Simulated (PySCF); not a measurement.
# C2H6AlClO (SMILES C[CH2][Al]([OH])[Cl]): BP86/def2-SVP

Aim: the vertical ionisation energy of C2H6AlClO at BP86/def2-SVP, from 2 runs. Input form: a Python script.

The results are computed with PySCF 2.14.0.

**1. The molecule**

The species is C2H6AlClO (11 atoms), meant as a singlet with charge 0. As SMILES, `C[CH2][Al]([OH])[Cl]`. Geometry: relaxed at PBE0-D4/def2-TZVP. This is one conformer, not always the lowest.

Bond lengths: C1–C2 1.528 Å, C2–Al3 1.941 Å, Al3–O4 1.690 Å, Al3–Cl5 2.107 Å, C1–H6 1.093 Å, C1–H7 1.093 Å, C1–H8 1.094 Å, C2–H9 1.097 Å, C2–H10 1.097 Å, O4–H11 0.956 Å. Some angles: C1–C2–Al3 116.1°, C2–Al3–O4 120.3°, C2–Al3–Cl5 121.5°, O4–Al3–Cl5 118.2°, C1–C2–H9 110.6°, C1–C2–H10 110.6°, Al3–C2–H9 107.1°, Al3–C2–H10 107.1°, C2–C1–H6 111.7°, C2–C1–H7 111.7°.

**2. The energy at BP86/def2-SVP**

The input, input.py:

```python
from pyscf import gto, dft

molecule = gto.Mole()
molecule.atom = [
    ('C', (-0.715800, -0.198300, -1.511900)),
    ('C', (-0.078900, -0.757500, -0.240900)),
    ('Al', (0.497300, 0.549600, 1.073200)),
    ('O', (1.222600, 0.046400, 2.513800)),
    ('Cl', (0.243300, 2.616300, 0.754300)),
    ('H', (-0.030700, 0.459000, -2.052600)),
    ('H', (-1.608200, 0.392300, -1.291500)),
    ('H', (-1.013100, -0.996400, -2.198100)),
    ('H', (0.794100, -1.375300, -0.485300)),
    ('H', (-0.768200, -1.442900, 0.267700)),
    ('H', (1.523100, 0.649800, 3.191600)),
]
molecule.basis = 'def2-svp'
molecule.charge = 0
molecule.max_memory = 1860
molecule.spin = 0
molecule.verbose = 4
molecule.build()

mf = dft.RKS(molecule, xc='bp86')
mf.grids.level = 1
mf.conv_tol = 1e-10
mf.kernel()
if not mf.converged:
    mf = mf.newton().run(mf.mo_coeff, mf.mo_occ)

etot = mf.e_tot
print(f'total energy: {etot:.8f} hartree')
```

The run is started by

```console
$ OMP_NUM_THREADS=1 python input.py
```

Standard output:

```text
PySCF version 2.14.0

[INPUT] num. atoms = 11
[INPUT] num. electrons = 56
[INPUT] charge = 0
[INPUT] spin (= nelec alpha-beta = 2S) = 0
[INPUT] symmetry False subgroup None
[INPUT] Mole.unit = angstrom
[INPUT] Symbol           X                Y                Z      unit          X                Y                Z       unit  Magmom
[INPUT]  1 C     -0.715800000000  -0.198300000000  -1.511900000000 AA   -1.352665959964  -0.374732690501  -2.857076927730 Bohr   0.0
[INPUT]  2 C     -0.078900000000  -0.757500000000  -0.240900000000 AA   -0.149099391228  -1.431467539358  -0.455235023408 Bohr   0.0
[INPUT]  3 Al     0.497300000000   0.549600000000   1.073200000000 AA    0.939760801746   1.038593478061   2.028054076883 Bohr   0.0
[INPUT]  4 O      1.222600000000   0.046400000000   2.513800000000 AA    2.310379159893   0.087683292180   4.750393531932 Bohr   0.0
[INPUT]  5 Cl     0.243300000000   2.616300000000   0.754300000000 AA    0.459770366107   4.944090459700   1.425420415759 Bohr   0.0
[INPUT]  6 H     -0.030700000000   0.459000000000  -2.052600000000 AA   -0.058014592024   0.867384291175  -3.878851843282 Bohr   0.0
[INPUT]  7 H     -1.608200000000   0.392300000000  -1.291500000000 AA   -3.039057553526   0.741339558667  -2.440581289876 Bohr   0.0
[INPUT]  8 H     -1.013100000000  -0.996400000000  -2.198100000000 AA   -1.914481536797  -1.882923110517  -4.153806994406 Bohr   0.0
[INPUT]  9 H      0.794100000000  -1.375300000000  -0.485300000000 AA    1.500631515517  -2.598940339114  -0.917084088251 Bohr   0.0
[INPUT] 10 H     -0.768200000000  -1.442900000000   0.267700000000 AA   -1.451687608891  -2.726685825135   0.505879683546 Bohr   0.0
[INPUT] 11 H      1.523100000000   0.649800000000   3.191600000000 AA    2.878241860325   1.227944035742   6.031249899162 Bohr   0.0

nuclear repulsion = 265.325622702552
number of shells = 52
number of NR pGTOs = 186
number of NR cGTOs = 108
basis = def2-svp
ecp = {}

******** <class 'pyscf.dft.rks.RKS'> ********
method = RKS
initial guess = minao
damping factor = 0
level_shift factor = 0
DIIS = <class 'pyscf.scf.diis.CDIIS'>
diis_start_cycle = 1
diis_space = 8
diis_damp = 0
SCF conv_tol = 1e-10
SCF conv_tol_grad = None
SCF max_cycles = 50
direct_scf = True
direct_scf_tol = 1e-13
XC library pyscf.dft.libxc version 7.0.0
    S. Lehtola, C. Steigemann, M. J.T. Oliveira, and M. A.L. Marques.,  SoftwareX 7, 1–5 (2018)
XC functionals = bp86
    A. D. Becke.,  Phys. Rev. A 38, 3098 (1988)
    J. P. Perdew.,  Phys. Rev. B 33, 8822 (1986)
radial grids:
    Treutler-Ahlrichs [JCP 102, 346 (1995); DOI:10.1063/1.469408] (M4) radial grids

becke partition: Becke, JCP 88, 2547 (1988); DOI:10.1063/1.454033
pruning grids: <function nwchem_prune>
grids dens level: 1
symmetrized grids: False
atomic radii adjust function: <function treutler_atomic_radii_adjust>
small_rho_cutoff = 0
Set gradient conv threshold to 1e-05
Initial guess from minao.
tot grids = 43040
init E= -857.597576443316
  HOMO = -0.33924765931312  LUMO = -0.0810770757984773  gap/eV = 7.02518
cycle= 1 E= -857.308578269255  delta_E= 0.289  |g|=    1  |ddm|= 3.33
  HOMO = -0.0960229860398543  LUMO = 0.0138337653494403  gap/eV = 2.98935
cycle= 2 E= -856.120462731505  delta_E= 1.19  |g|= 2.44  |ddm|= 2.86
  HOMO = -0.216036002497225  LUMO = -0.0261480979419737  gap/eV = 5.16711
cycle= 3 E= -857.485095815002  delta_E= -1.36  |g|= 0.395  |ddm|= 2.31
  HOMO = -0.260271748441671  LUMO = -0.0308040640942476  gap/eV = 6.24413
cycle= 4 E= -857.523351681564  delta_E= -0.0383  |g|= 0.155  |ddm|= 0.578
  HOMO = -0.250304733290946  LUMO = -0.0313309964145647  gap/eV = 5.95858
cycle= 5 E= -857.529039470511  delta_E= -0.00569  |g|= 0.0433  |ddm|= 0.176
  HOMO = -0.251415321259133  LUMO = -0.0301607264810049  gap/eV = 6.02064
cycle= 6 E= -857.529510015614  delta_E= -0.000471  |g|= 0.0141  |ddm|= 0.0627
  HOMO = -0.250084040570733  LUMO = -0.0298051269853347  gap/eV = 5.99409
cycle= 7 E= -857.52955849688  delta_E= -4.85e-05  |g|= 0.00441  |ddm|= 0.0185
  HOMO = -0.250323266733165  LUMO = -0.0301292132984629  gap/eV = 5.99179
cycle= 8 E= -857.529563800753  delta_E= -5.3e-06  |g|= 0.000764  |ddm|= 0.0057
  HOMO = -0.250321982876649  LUMO = -0.0301002207810789  gap/eV = 5.99254
cycle= 9 E= -857.52956393279  delta_E= -1.32e-07  |g|= 0.000199  |ddm|= 0.000893
  HOMO = -0.250330206409206  LUMO = -0.0300996131001533  gap/eV = 5.99278
cycle= 10 E= -857.529563938861  delta_E= -6.07e-09  |g|= 0.000119  |ddm|= 0.000319
  HOMO = -0.250329917119339  LUMO = -0.0301030015756182  gap/eV = 5.99268
cycle= 11 E= -857.529563942749  delta_E= -3.89e-09  |g|= 1.82e-05  |ddm|= 0.000137
  HOMO = -0.250328971273748  LUMO = -0.0301028136689642  gap/eV = 5.99266
cycle= 12 E= -857.529563942841  delta_E= -9.21e-11  |g|= 2.21e-06  |ddm|= 2.59e-05
  HOMO = -0.250328657928568  LUMO = -0.030102539288695  gap/eV = 5.99266
Extra cycle  E= -857.529563942838  delta_E= 2.73e-12  |g|= 2.17e-06  |ddm|= 6.43e-06
converged SCF energy = -857.529563942838
total energy: -857.52956394 hartree
```

It took 6.3 s on 1 thread of Arm Neoverse V1, shared host; peak memory 0.42 GiB.

**3. The doublet cation, same level**

Changes to input.py since step 2:

```diff
@@ -2,4 +2,4 @@
 
-molecule = gto.Mole()
-molecule.atom = [
+mol = gto.Mole()
+mol.atom = [
     ('C', (-0.715800, -0.198300, -1.511900)),
@@ -16,12 +16,13 @@
 ]
-molecule.basis = 'def2-svp'
-molecule.charge = 0
-molecule.max_memory = 1860
-molecule.spin = 0
-molecule.verbose = 4
-molecule.build()
+mol.spin = 1
+mol.basis = 'def2-svp'
+mol.charge = 1
+mol.verbose = 4
+mol.max_memory = 1860
+mol.build()
 
-mf = dft.RKS(molecule, xc='bp86')
+mf = dft.UKS(mol)
+mf.xc = 'bp86'
+mf.conv_tol = 1e-10
 mf.grids.level = 1
-mf.conv_tol = 1e-10
 mf.kernel()
@@ -30,3 +31,3 @@
 
-etot = mf.e_tot
-print(f'total energy: {etot:.8f} hartree')
+energy = mf.e_tot
+print('E = %.10f Eh' % energy)
```

The run is started by

```console
$ OMP_NUM_THREADS=1 python input.py
```

Standard output:

```text
PySCF version 2.14.0

[... 138 lines left out ...]
converged SCF energy = -857.168613627025  <S^2> = 0.75190391  2S+1 = 2.001903
E = -857.1686136270 Eh
```

Run time: 14 s. Hardware: 1 thread of Arm Neoverse V1, shared host; peak memory 0.42 GiB.

**4. What came out**

At BP86/def2-SVP:

| quantity | value |
| --- | --- |
| singlet C2H6AlClO: total energy | -857.52956 Eh |
| singlet C2H6AlClO: dipole moment | 0.75 D |
| singlet C2H6AlClO: HOMO energy | -6.81 eV |
| singlet C2H6AlClO: LUMO energy | -0.82 eV |
| singlet C2H6AlClO: HOMO–LUMO gap | 5.99 eV |
| doublet cation: total energy | -857.16861 Eh |
| doublet cation: HOMO energy (highest over α and β) | -12.87 eV |
| doublet cation: LUMO energy (lowest over α and β) | -12.74 eV |
| doublet cation: ⟨S²⟩ | 0.752 |
| vertical ionisation energy (to the doublet cation) | 9.822 eV |

**Reading.** Removing an electron at fixed nuclei costs 9.82 eV (226 kcal/mol). The negative HOMO energy of the first species, 6.81 eV, lies 3.01 eV below that difference. Mulliken charges (doublet cation) run from -0.31 on C2 to +0.80 on Al3.
